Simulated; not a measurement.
**Ti2O3: how settings move the results**

Aim, for Ti2O3: see how the k-point mesh moves the results, then sweep the k-point mesh shifted by half a step.

Computed with an electronic-structure code (DFT PBEsol, scalar-relativistic, plane waves, PAW, unless a step's input says otherwise).

**1. The structure to begin with**

It takes space group R-3c (No. 167, trigonal). Conventional cell: a = 5.149 Å, b = 5.149 Å, c = 13.642 Å, α = 90.00°, β = 90.00°, γ = 120.00°. Around Ti (site symmetry 3) lie 6 O at 2.01 to 2.08 Å. Around O (site symmetry 2) lie 4 Ti at 2.01 to 2.08 Å.

Coordinates:

```cif
data_structure
_symmetry_space_group_name_H-M 'P 1'
_symmetry_Int_Tables_number 1
_cell_length_a 5.4328
_cell_length_b 5.4328
_cell_length_c 5.4328
_cell_angle_alpha 56.573
_cell_angle_beta 56.573
_cell_angle_gamma 56.573
_cell_volume 104.41
loop_
_atom_site_label
_atom_site_type_symbol
_atom_site_fract_x
_atom_site_fract_y
_atom_site_fract_z
_atom_site_occupancy
Ti1 Ti 0.84500 0.84500 0.84500 1
Ti2 Ti 0.65500 0.65500 0.65500 1
Ti3 Ti 0.15500 0.15500 0.15500 1
Ti4 Ti 0.34500 0.34500 0.34500 1
O1 O 0.06700 0.43300 0.75000 1
O2 O 0.75000 0.06700 0.43300 1
O3 O 0.43300 0.75000 0.06700 1
O4 O 0.93300 0.56700 0.25000 1
O5 O 0.25000 0.93300 0.56700 1
O6 O 0.56700 0.25000 0.93300 1
```

Source of the structure: the Crystallography Open Database. It is taken as it stands there.

**2. The base run, which the others are set against**

The input, input.yaml:

```yaml
crystal:
  lattice:
    - [2.5745011249, 1.4863889175, 4.54733]
    - [-2.5745011249, 1.4863889175, 4.54733]
    - [0.0, -2.972777835, 4.54733]
  atoms:
    - { symbol: Ti, position: [0.845, 0.845, 0.845] }
    - { symbol: Ti, position: [0.655, 0.655, 0.655] }
    - { symbol: Ti, position: [0.155, 0.155, 0.155] }
    - { symbol: Ti, position: [0.345, 0.345, 0.345] }
    - { symbol: O, position: [0.067, 0.433, 0.75] }
    - { symbol: O, position: [0.75, 0.067, 0.433] }
    - { symbol: O, position: [0.433, 0.75, 0.067] }
    - { symbol: O, position: [0.933, 0.567, 0.25] }
    - { symbol: O, position: [0.25, 0.933, 0.567] }
    - { symbol: O, position: [0.567, 0.25, 0.933] }
basis:
  ecutwfc: 420
kpoints:
  mp_grid: { grid: [12, 12, 12] }
hamiltonian:
  xc: pbesol
scf:
  occupations: { method: gaussian, width: 0.1 }
output:
  forces: true
  stress: true
  eigenvalues: true
  populations: true
```

Its results, from an earlier run: -1327.5230 eV/atom at zero smearing, pressure -6.49 GPa, largest force 0.299 eV/Å, no gap on the mesh, in 7 SCF cycles and 77 s.

**3. K-point mesh set to 1×1×1**

input.yaml: that of step 2 with these lines changed.

```diff
@@ -19,3 +19,3 @@
 kpoints:
-  mp_grid: { grid: [12, 12, 12] }
+  mp_grid: { grid: [1, 1, 1] }
 hamiltonian:
@@ -28,2 +28 @@
   eigenvalues: true
-  populations: true
```

Started as:

```
> dft run input.yaml --threads 2 --pin off --max-ram 5120MiB --backend cpu --events-out ev --progress --plain --runs-dir out
```

Log, cut to the lines that bear on the results:

```text
Warning: RAYON_NUM_THREADS=2 ignored (pool sized by the plan → 2); use --threads N
[...]
Pseudopotentials: kind: paw
Pseudopotential: Ti, paw, valence charge 12, recommended cutoff 420 eV (normal), Ti.paw
Pseudopotential: O, paw, valence charge 6, recommended cutoff 420 eV (normal), O.paw
Functional definition: PBEsol
[...]
Crystal: 10 atoms, lattice volume = 104.408 Å³
Basis set: ecut = 420 eV, 2019 PW (Γ), exchange–correlation on 80×80×80 points (8 copies of the dense FFT grid, shifted against one another)
Bands: 52, of which v1, the nominal top of the filled ones, is band 42 counted from 1 (41 counted from 0)
Symmetry: 12 space group operations
Space group: R-3c (ITA 167), of the structure as read, at distance tolerance 4.7e-5 Å
k-points: 1
[...]
SCF iter   1: F=—  HF=-13272.910502 eV  |F-HF|=—  |Δ(HF+E_count)|=         —  Δρ=1.70e-2  dr2=1.35e-1  ethr=1.77e-3  ⟨swp⟩=5.0  Hψ=195  notcnv=0
[...]
SCF iter   8: F=-13272.872255 eV  HF=-13272.872255 eV  |F-HF|=2.55e-11  |Δ(HF+E_count)|=   7.65e-8  Δρ=3.56e-6  dr2=1.41e-8  ethr=1.19e-10  ⟨swp⟩=10.0  Hψ=176  notcnv=0
[...]
SCF converged after 8 iterations
Free energy (F): -13272.872255 eV
[...]
E sigma→0 (E₀):  -13272.815505 eV
Entropy (-TS):   -0.113500 eV (-11.350 meV/atom)
Fermi energy:    13.271670 eV
[...]
--- Forces (eV/Å), atoms counted from 1 ---
  atom   1  Ti    -0.00000000    -0.00000000     1.10884624
  atom   2  Ti    -0.00000000     0.00000000    -1.10884624
  atom   3  Ti     0.00000000     0.00000000    -1.10884624
  atom   4  Ti     0.00000000    -0.00000000     1.10884624
  atom   5  O     -0.84575130     0.00000000    -0.00000000
  atom   6  O      0.42287565    -0.73244211     0.00000000
  atom   7  O      0.42287565     0.73244211    -0.00000000
  atom   8  O      0.84575130    -0.00000000     0.00000000
[...]
--- Stress (GPa, compression-positive) ---
       -5.676743       0.000000      -0.000000
        0.000000      -5.676743      -0.000000
       -0.000000      -0.000000       7.530507
  P = ⅓ Tr σ = -1.2743 GPa (-12.743 kbar)
--- Band table (eV) ---
[...]
```

Run time: 1.7 s. Hardware: 2 threads of Intel Xeon at 2.50GHz (Skylake/Cascade Lake), shared host; peak memory 0.35 GiB.

This run gives -1327.2816 eV/atom at zero smearing, pressure -1.27 GPa, largest force 1.109 eV/Å and no gap on the mesh.

**4. K-point mesh set to 3×3×3**

input.yaml: that of step 3 with these lines changed.

```diff
@@ -19,3 +19,3 @@
 kpoints:
-  mp_grid: { grid: [1, 1, 1] }
+  mp_grid: { grid: [3, 3, 3] }
 hamiltonian:
```

Started as:

```
> dft run input.yaml --threads 2 --pin off --max-ram 5120MiB --backend cpu --events-out ev --progress --plain --runs-dir out
```

Log:

```text
Warning: RAYON_NUM_THREADS=2 ignored (pool sized by the plan → 2); use --threads N
Engine: dft, x86_64-unknown-linux-gnu
[... 4 set-up lines as earlier in the session ...]
  exchange = pbesol_x
  correlation = pbesol_c
Crystal: 10 atoms, lattice volume = 104.408 Å³
Basis set: ecut = 420 eV, 2019 PW (Γ), exchange–correlation on 80×80×80 points (8 copies of the dense FFT grid, shifted against one another)
Bands: 52, of which v1, the nominal top of the filled ones, is band 42 counted from 1 (41 counted from 0)
[... 2 set-up lines as earlier in the session ...]
k-points: 6 of 27
Non-local potential: Ti, projectors of the file, l = 0: 3, l = 1: 2, l = 2: 3, l = 3: 1
Non-local potential: O, projectors of the file, l = 0: 2, l = 1: 2, l = 2: 1
PAW form: soft (Blöchl's): semilocal exchange-correlation on the pseudo side does not see the compensation charge
PAW frozen core: Ti, regenerated for the run's functional, and the local potential with it (the file was generated under x = pbe(κ = 0.804, μ = 0.2195149727645171), c = pbe(β = 0.06672455060314922))
PAW frozen core: O, regenerated for the run's functional, and the local potential with it (the file was generated under x = pbe(κ = 0.804, μ = 0.2195149727645171), c = pbe(β = 0.06672455060314922))
PAW one-centre angular grid: Ti, 590 points (default); XC on 64 Gauss nodes
PAW one-centre angular grid: O, 110 points (default); XC on 64 Gauss nodes
Initial density: superposition of atomic densities (neutral atoms: chi_scale 0, normalization atom), corrected by the library's trained network
Initial wavefunctions: pseudopotential atomic-orbital guess
Functional: x = pbesol(κ = 0.804, μ = 0.12345679012345678), c = pbesol(β = 0.046)
SCF iter   1: F=—  HF=-13275.296385 eV  |F-HF|=—  |Δ(HF+E_count)|=         —  Δρ=1.81e-2  dr2=2.59e-1  ethr=1.77e-3  ⟨swp⟩=4.8  Hψ=1158  notcnv=0
preconditioner: auto → LDOS  [insulator: Δε(μ)=0.172 eV  Ē_g=9.724 eV  σ=0.100 eV  W_gap=0.77  n_scr=26 (ndim 8)  ℏωp=26.2 eV  f_vac=0.017  D(μ)=3.29/eV (n_scr^D=20)  ε∞_Penn≈8.3  β→1.0]
SCF iter   2: F=—  HF=-13275.339955 eV  |F-HF|=—  |Δ(HF+E_count)|=   4.36e-2  Δρ=2.45e-2  dr2=4.59e-1  ethr=3.08e-4  ⟨swp⟩=2.0  Hψ=565  notcnv=0  defer=11
SCF iter   3: F=—  HF=-13275.228100 eV  |F-HF|=—  |Δ(HF+E_count)|=   1.12e-1  Δρ=3.17e-3  dr2=6.96e-3  ethr=3.08e-4  ⟨swp⟩=2.0  Hψ=506  notcnv=0  defer=11
SCF iter   4: F=—  HF=-13275.226566 eV  |F-HF|=—  |Δ(HF+E_count)|=   1.53e-3  Δρ=2.90e-4  dr2=7.00e-5  ethr=8.29e-6  ⟨swp⟩=2.0  Hψ=486  notcnv=0  defer=5
automatic band count: iteration 4 solves 51 bands in place of 52: the levels show a gap, and the empty bands left out lie too high to hold charge; the band table lists the bands solved (type scf.n_extra_bands for more)
SCF iter   5: F=—  HF=-13275.226566 eV  |F-HF|=—  |Δ(HF+E_count)|=   1.37e-7  Δρ=5.67e-5  dr2=2.67e-6  ethr=8.33e-8  ⟨swp⟩=2.0  Hψ=524  notcnv=0  defer=5
SCF iter   6: F=—  HF=-13275.226566 eV  |F-HF|=—  |Δ(HF+E_count)|=   8.01e-8  Δρ=1.71e-5  dr2=1.82e-7  ethr=3.18e-9  ⟨swp⟩=2.0  Hψ=528  notcnv=0  defer=5
SCF iter   7: F=-13275.226566 eV  HF=-13275.226566 eV  |F-HF|=2.54e-9  |Δ(HF+E_count)|=   9.94e-8  Δρ=2.91e-6  dr2=4.86e-9  ethr=1.19e-10  ⟨swp⟩=10.2  Hψ=1143  notcnv=0
SCF 1 converged in 7 iterations: F = -13275.226566 eV  dr2 = 4.86e-9
SCF converged after 7 iterations
Free energy (F): -13275.226566 eV
Harris-Foulkes:  -13275.226566 eV  (|F-HF|=2.54e-9)
Internal energy: -13275.209184 eV  (E = F + TS)
E sigma→0 (E₀):  -13275.217875 eV
Entropy (-TS):   -0.017381 eV (-1.738 meV/atom)
Fermi energy:    13.273697 eV
--- Per-component energies (eV) ---
  E_band       = -636.351373
  E_kinetic    = 2141.968595
  E_local      = -5189.069273  (includes V_loc(G=0)·N_el)
  E_nonlocal   = 319.552862
  E_hartree    = 2016.595668
  E_xc         = -827.679053
  E_vxc        = -1052.269239  (∫ρ·V_xc dr)
  E_paw        = -5000.458860  (= ΣΔE_a)
  E_vpaw       = -889.744169  (= ΣTr[D̂ρ^β])
  E_aug_tail   = 0.015044  (compensation charges beyond the density's cutoff)
  E_ewald      = -6736.903432
  E_core_change = 0.769265  (= ΣΔE_core)
  E_smearing   = -0.017381  (= −TS)
  E_closure    = -0.000000  (closes the sum)
  Σ components = -13275.226566   (vs F -13275.226566, Δ=0.00e0)
--- Forces (eV/Å), atoms counted from 1 ---
  atom   1  Ti     0.00000000     0.00000000    -0.00533418
  atom   2  Ti     0.00000000    -0.00000000     0.00533418
  atom   3  Ti    -0.00000000    -0.00000000     0.00533418
  atom   4  Ti    -0.00000000     0.00000000    -0.00533418
  atom   5  O     -0.32563654     0.00000000    -0.00000000
  atom   6  O      0.16281827    -0.28200951     0.00000000
  atom   7  O      0.16281827     0.28200951    -0.00000000
  atom   8  O      0.32563654    -0.00000000     0.00000000
  atom   9  O     -0.16281827     0.28200951    -0.00000000
  atom  10  O     -0.16281827    -0.28200951     0.00000000
  max |Σ_I F_I| component: 8.33e-17 eV/Å
--- Stress (GPa, compression-positive) ---
       -8.732074      -0.000000      -0.000000
       -0.000000      -8.732074       0.000000
       -0.000000       0.000000      -1.960921
  P = ⅓ Tr σ = -6.4750 GPa (-64.750 kbar)
--- Band table (eV; the first three rows and the last of 6) ---
  k-point 0: bands = ["-44.8622", "-44.8011", "-44.7694", "-44.7235", "-21.5006", "-21.5006", "-21.4458", "-21.3724", "-21.3724", "-21.2666", "-21.1957", "-21.1957", "-21.1843", "-21.1843", "-20.7770", "-20.7543", "-7.7131", "-6.6161", "-6.6161", "-6.1745", "-6.1745", "-6.0048", "5.0273", "5.6611", "5.6611", "6.0938", "6.0938", "6.3186", "6.6460", "6.6460", "7.0691", "7.0691", "7.4200", "7.4370", "8.3124", "8.6721", "8.6721", "9.2113", "9.2113", "9.4766", "12.3182", "13.2107", "13.2107", "13.5187", "13.6256", "13.6256", "13.7942", "13.7942", "14.5806", "14.5806", "15.1465"]
  k-point 1: bands = ["-44.8459", "-44.8155", "-44.7589", "-44.7361", "-21.4857", "-21.4821", "-21.4278", "-21.3863", "-21.3456", "-21.3117", "-21.2469", "-21.1884", "-21.1697", "-21.1642", "-20.7815", "-20.7683", "-7.2743", "-6.6022", "-6.5209", "-6.4307", "-6.3122", "-6.2170", "5.3660", "5.7633", "5.8350", "5.9471", "6.0411", "6.4656", "6.7555", "6.8077", "6.9006", "7.2854", "7.3386", "7.7656", "8.1218", "8.1897", "8.5289", "8.6058", "8.8841", "9.1858", "12.5415", "12.7448", "13.5204", "13.5448", "13.8760", "13.8980", "14.1788", "14.2158", "14.4072", "14.4786", "15.0587"]
  k-point 2: bands = ["-44.8444", "-44.8136", "-44.7608", "-44.7377", "-21.5600", "-21.4521", "-21.4233", "-21.3585", "-21.3294", "-21.2946", "-21.2204", "-21.2143", "-21.1961", "-21.1371", "-20.7942", "-20.7790", "-7.2165", "-6.7142", "-6.5380", "-6.4774", "-6.2275", "-6.1701", "5.2876", "5.4143", "5.6074", "6.1592", "6.2242", "6.4020", "6.8467", "6.8802", "7.1104", "7.2082", "7.7193", "7.7341", "7.9310", "8.2321", "8.3909", "8.7565", "8.8553", "9.1183", "12.5538", "12.6267", "13.3684", "13.6253", "13.8273", "13.9301", "14.1703", "14.2617", "14.3615", "14.3940", "14.9117"]
  k-point 5: bands = ["-44.8299", "-44.8292", "-44.7491", "-44.7483", "-21.5364", "-21.4807", "-21.3952", "-21.3712", "-21.3427", "-21.3007", "-21.2393", "-21.1944", "-21.1747", "-21.1322", "-20.7982", "-20.7959", "-6.8942", "-6.7772", "-6.6240", "-6.4342", "-6.4048", "-6.2385", "5.3604", "5.5891", "5.9273", "6.0588", "6.2123", "6.6110", "6.7086", "6.7888", "6.9340", "7.4243", "7.4904", "7.6820", "7.9630", "8.0392", "8.4363", "8.6080", "8.6122", "9.0162", "12.7449", "12.9622", "13.3813", "13.5328", "13.9311", "13.9409", "14.2788", "14.3212", "14.4919", "14.5077", "14.9232"]
```

Run time: 3.3 s. Hardware: 2 threads of Intel Xeon at 2.50GHz (Skylake/Cascade Lake), shared host; peak memory 0.42 GiB.

Read-out: -1327.5218 eV/atom at zero smearing, pressure -6.48 GPa, largest force 0.326 eV/Å and no gap on the mesh.

**5. K-point mesh: 6×6×6**

input.yaml: that of step 4 with these lines changed.

```diff
@@ -19,3 +19,3 @@
 kpoints:
-  mp_grid: { grid: [3, 3, 3] }
+  mp_grid: { grid: [6, 6, 6] }
 hamiltonian:
```

Started as:

```
> dft run input.yaml --threads 2 --pin off --max-ram 5120MiB --backend cpu --events-out ev --progress --plain --runs-dir out
```

Log, cut to the lines that bear on the results:

```text
Warning: RAYON_NUM_THREADS=2 ignored (pool sized by the plan → 2); use --threads N
[...]
[... 4 set-up lines as earlier in the session ...]
[...]
Crystal: 10 atoms, lattice volume = 104.408 Å³
Basis set: ecut = 420 eV, 2019 PW (Γ), exchange–correlation on 80×80×80 points (8 copies of the dense FFT grid, shifted against one another)
Bands: 52, of which v1, the nominal top of the filled ones, is band 42 counted from 1 (41 counted from 0)
[... 2 set-up lines as earlier in the session ...]
k-points: 32 of 216
[...]
SCF iter   1: F=—  HF=-13275.305611 eV  |F-HF|=—  |Δ(HF+E_count)|=         —  Δρ=1.80e-2  dr2=2.55e-1  ethr=1.77e-3  ⟨swp⟩=4.6  Hψ=6134  notcnv=0
[...]
SCF converged after 7 iterations
Free energy (F): -13275.236558 eV
[...]
E sigma→0 (E₀):  -13275.228863 eV
Entropy (-TS):   -0.015390 eV (-1.539 meV/atom)
Fermi energy:    13.262180 eV
[...]
--- Forces (eV/Å), atoms counted from 1 ---
  atom   1  Ti     0.00000000     0.00000000     0.03297149
  atom   2  Ti     0.00000000    -0.00000000    -0.03297149
  atom   3  Ti    -0.00000000    -0.00000000    -0.03297149
  atom   4  Ti    -0.00000000     0.00000000     0.03297149
  atom   5  O     -0.29757340    -0.00000000    -0.00000000
  atom   6  O      0.14878670    -0.25770613     0.00000000
  atom   7  O      0.14878670     0.25770613    -0.00000000
  atom   8  O      0.29757340     0.00000000     0.00000000
[...]
--- Stress (GPa, compression-positive) ---
       -8.625864      -0.000000      -0.000000
       -0.000000      -8.625864       0.000000
       -0.000000       0.000000      -2.204159
  P = ⅓ Tr σ = -6.4853 GPa (-64.853 kbar)
--- Band table (eV; the first three rows and the last of 32) ---
[...]
```

Wall time 11 s (2 threads of Intel Xeon at 2.50GHz (Skylake/Cascade Lake), shared host); peak memory 0.5 GiB.

Read-out: -1327.5229 eV/atom at zero smearing, pressure -6.49 GPa, largest force 0.298 eV/Å and no gap on the mesh.

**6. K-point mesh: 18×18×18**

input.yaml: that of step 5 with these lines changed.

```diff
@@ -19,3 +19,3 @@
 kpoints:
-  mp_grid: { grid: [6, 6, 6] }
+  mp_grid: { grid: [18, 18, 18] }
 hamiltonian:
```

Started as:

```
> dft run input.yaml --threads 2 --pin off --max-ram 5120MiB --backend cpu --events-out ev --progress --plain --runs-dir out
```

Log, cut to the lines that bear on the results:

```text
Warning: RAYON_NUM_THREADS=2 ignored (pool sized by the plan → 2); use --threads N
[...]
[... 4 set-up lines as earlier in the session ...]
[...]
Crystal: 10 atoms, lattice volume = 104.408 Å³
Basis set: ecut = 420 eV, 2019 PW (Γ), exchange–correlation on 80×80×80 points (8 copies of the dense FFT grid, shifted against one another)
Bands: 52, of which v1, the nominal top of the filled ones, is band 42 counted from 1 (41 counted from 0)
[... 2 set-up lines as earlier in the session ...]
k-points: 580 of 5832
[...]
SCF iter   1: F=—  HF=-13275.305936 eV  |F-HF|=—  |Δ(HF+E_count)|=         —  Δρ=1.80e-2  dr2=2.56e-1  ethr=1.77e-3  ⟨swp⟩=4.6  Hψ=111111  notcnv=0
[...]
SCF converged after 7 iterations
Free energy (F): -13275.236746 eV
[...]
E sigma→0 (E₀):  -13275.229533 eV
Entropy (-TS):   -0.014427 eV (-1.443 meV/atom)
Fermi energy:    13.261457 eV
[...]
--- Forces (eV/Å), atoms counted from 1 ---
  atom   1  Ti     0.00000000     0.00000000     0.03410222
  atom   2  Ti     0.00000000    -0.00000000    -0.03410222
  atom   3  Ti    -0.00000000    -0.00000000    -0.03410222
  atom   4  Ti    -0.00000000     0.00000000     0.03410222
  atom   5  O     -0.29900554    -0.00000000    -0.00000000
  atom   6  O      0.14950277    -0.25894639     0.00000000
  atom   7  O      0.14950277     0.25894639    -0.00000000
  atom   8  O      0.29900554     0.00000000     0.00000000
[...]
--- Stress (GPa, compression-positive) ---
       -8.637896      -0.000000      -0.000000
       -0.000000      -8.637896       0.000000
       -0.000000       0.000000      -2.195644
  P = ⅓ Tr σ = -6.4905 GPa (-64.905 kbar)
--- Band table (eV; the first three rows and the last of 580) ---
[...]
```

Run time: 2.9 min. Hardware: 2 threads of Intel Xeon at 2.50GHz (Skylake/Cascade Lake), shared host; peak memory 2 GiB.

Read-out: -1327.5230 eV/atom at zero smearing, pressure -6.49 GPa, largest force 0.299 eV/Å and no gap on the mesh.

**7. The sweep of the k-point mesh side by side**

Energies are per atom, extrapolated to zero smearing, and count from the run at 18×18×18. Pressure is positive in compression.

| mesh | ΔE (meV/atom) | pressure (GPa) | largest change of a force component (eV/Å) | irreducible points | SCF cycles | CPU time |
| --- | --- | --- | --- | --- | --- | --- |
| 1×1×1 | 241 | -1.27 | 1.075 | 1 | 8 | 2.6 s |
| 3×3×3 | 1.17 | -6.48 | 0.039 | 6 | 7 | 5.6 s |
| 6×6×6 | 0.07 | -6.49 | 0.001 | 32 | 7 | 21 s |
| 12×12×12 | 0.00 | -6.49 | 0.000 | 189 | 7 | 2.5 min |
| 18×18×18 | 0.00 | -6.49 | 0.000 | 580 | 7 | 5.7 min |

Times: CPU seconds on a shared machine, a rough guide.

**8. K-point mesh shifted by half a step: 6×6×6**

input.yaml: that of step 6 with these lines changed.

```diff
@@ -19,3 +19,3 @@
 kpoints:
-  mp_grid: { grid: [18, 18, 18] }
+  mp_grid: { grid: [6, 6, 6], shift: [0.5, 0.5, 0.5] }
 hamiltonian:
```

Started as:

```
> dft run input.yaml --threads 2 --pin off --max-ram 5120MiB --backend cpu --events-out ev --progress --plain --runs-dir out
```

Log, cut to the lines that bear on the results:

```text
Warning: RAYON_NUM_THREADS=2 ignored (pool sized by the plan → 2); use --threads N
[...]
[... 4 set-up lines as earlier in the session ...]
[...]
Crystal: 10 atoms, lattice volume = 104.408 Å³
Basis set: ecut = 420 eV, 2019 PW (Γ), exchange–correlation on 80×80×80 points (8 copies of the dense FFT grid, shifted against one another)
Bands: 52, of which v1, the nominal top of the filled ones, is band 42 counted from 1 (41 counted from 0)
[... 2 set-up lines as earlier in the session ...]
k-points: 28 of 216
[...]
SCF iter   1: F=—  HF=-13275.306941 eV  |F-HF|=—  |Δ(HF+E_count)|=         —  Δρ=1.80e-2  dr2=2.56e-1  ethr=1.77e-3  ⟨swp⟩=4.7  Hψ=5369  notcnv=0
[...]
SCF converged after 6 iterations
Free energy (F): -13275.237801 eV
[...]
E sigma→0 (E₀):  -13275.230843 eV
Entropy (-TS):   -0.013917 eV (-1.392 meV/atom)
Fermi energy:    13.261249 eV
[...]
--- Forces (eV/Å), atoms counted from 1 ---
  atom   1  Ti     0.00000000     0.00000000     0.03653840
  atom   2  Ti     0.00000000    -0.00000000    -0.03653840
  atom   3  Ti    -0.00000000    -0.00000000    -0.03653840
  atom   4  Ti    -0.00000000     0.00000000     0.03653840
  atom   5  O     -0.29513983    -0.00000000    -0.00000000
  atom   6  O      0.14756992    -0.25559859     0.00000000
  atom   7  O      0.14756992     0.25559859    -0.00000000
  atom   8  O      0.29513983     0.00000000     0.00000000
[...]
--- Stress (GPa, compression-positive) ---
       -8.651966      -0.000000      -0.000000
       -0.000000      -8.651966       0.000000
       -0.000000       0.000000      -2.178905
  P = ⅓ Tr σ = -6.4943 GPa (-64.943 kbar)
--- Band table (eV; the first three rows and the last of 28) ---
[...]
```

It took 9.1 s on 2 threads of Intel Xeon at 2.50GHz (Skylake/Cascade Lake), shared host; peak memory 0.49 GiB.

Read-out: -1327.5231 eV/atom at zero smearing, pressure -6.49 GPa, largest force 0.295 eV/Å and no gap on the mesh.

**9. Results**

| quantity | value |
| --- | --- |
| k-point mesh: within 10 and 1 meV/atom of 18×18×18 from | 3×3×3; 6×6×6 |
| k-point mesh shifted by half a step: 6×6×6 | pressure -6.5 GPa, no gap on the mesh |

In the sweep of the k-point mesh, 6×6×6 already comes within 1 meV/atom of the reference, and so do all later runs, at about 0.063 of the reference's time. The reference is only the best run made, not a proven limit. The energy moves one way along this series, and a metal needs dense meshes to resolve its Fermi surface. Forces stay within 0.01 eV/Å of the reference from 6×6×6 on. The final runs have no spin polarisation, so a magnetic state may lie lower. Ti2O3 is measured to have a gap, so the metal found with PBEsol is a failure of that level.
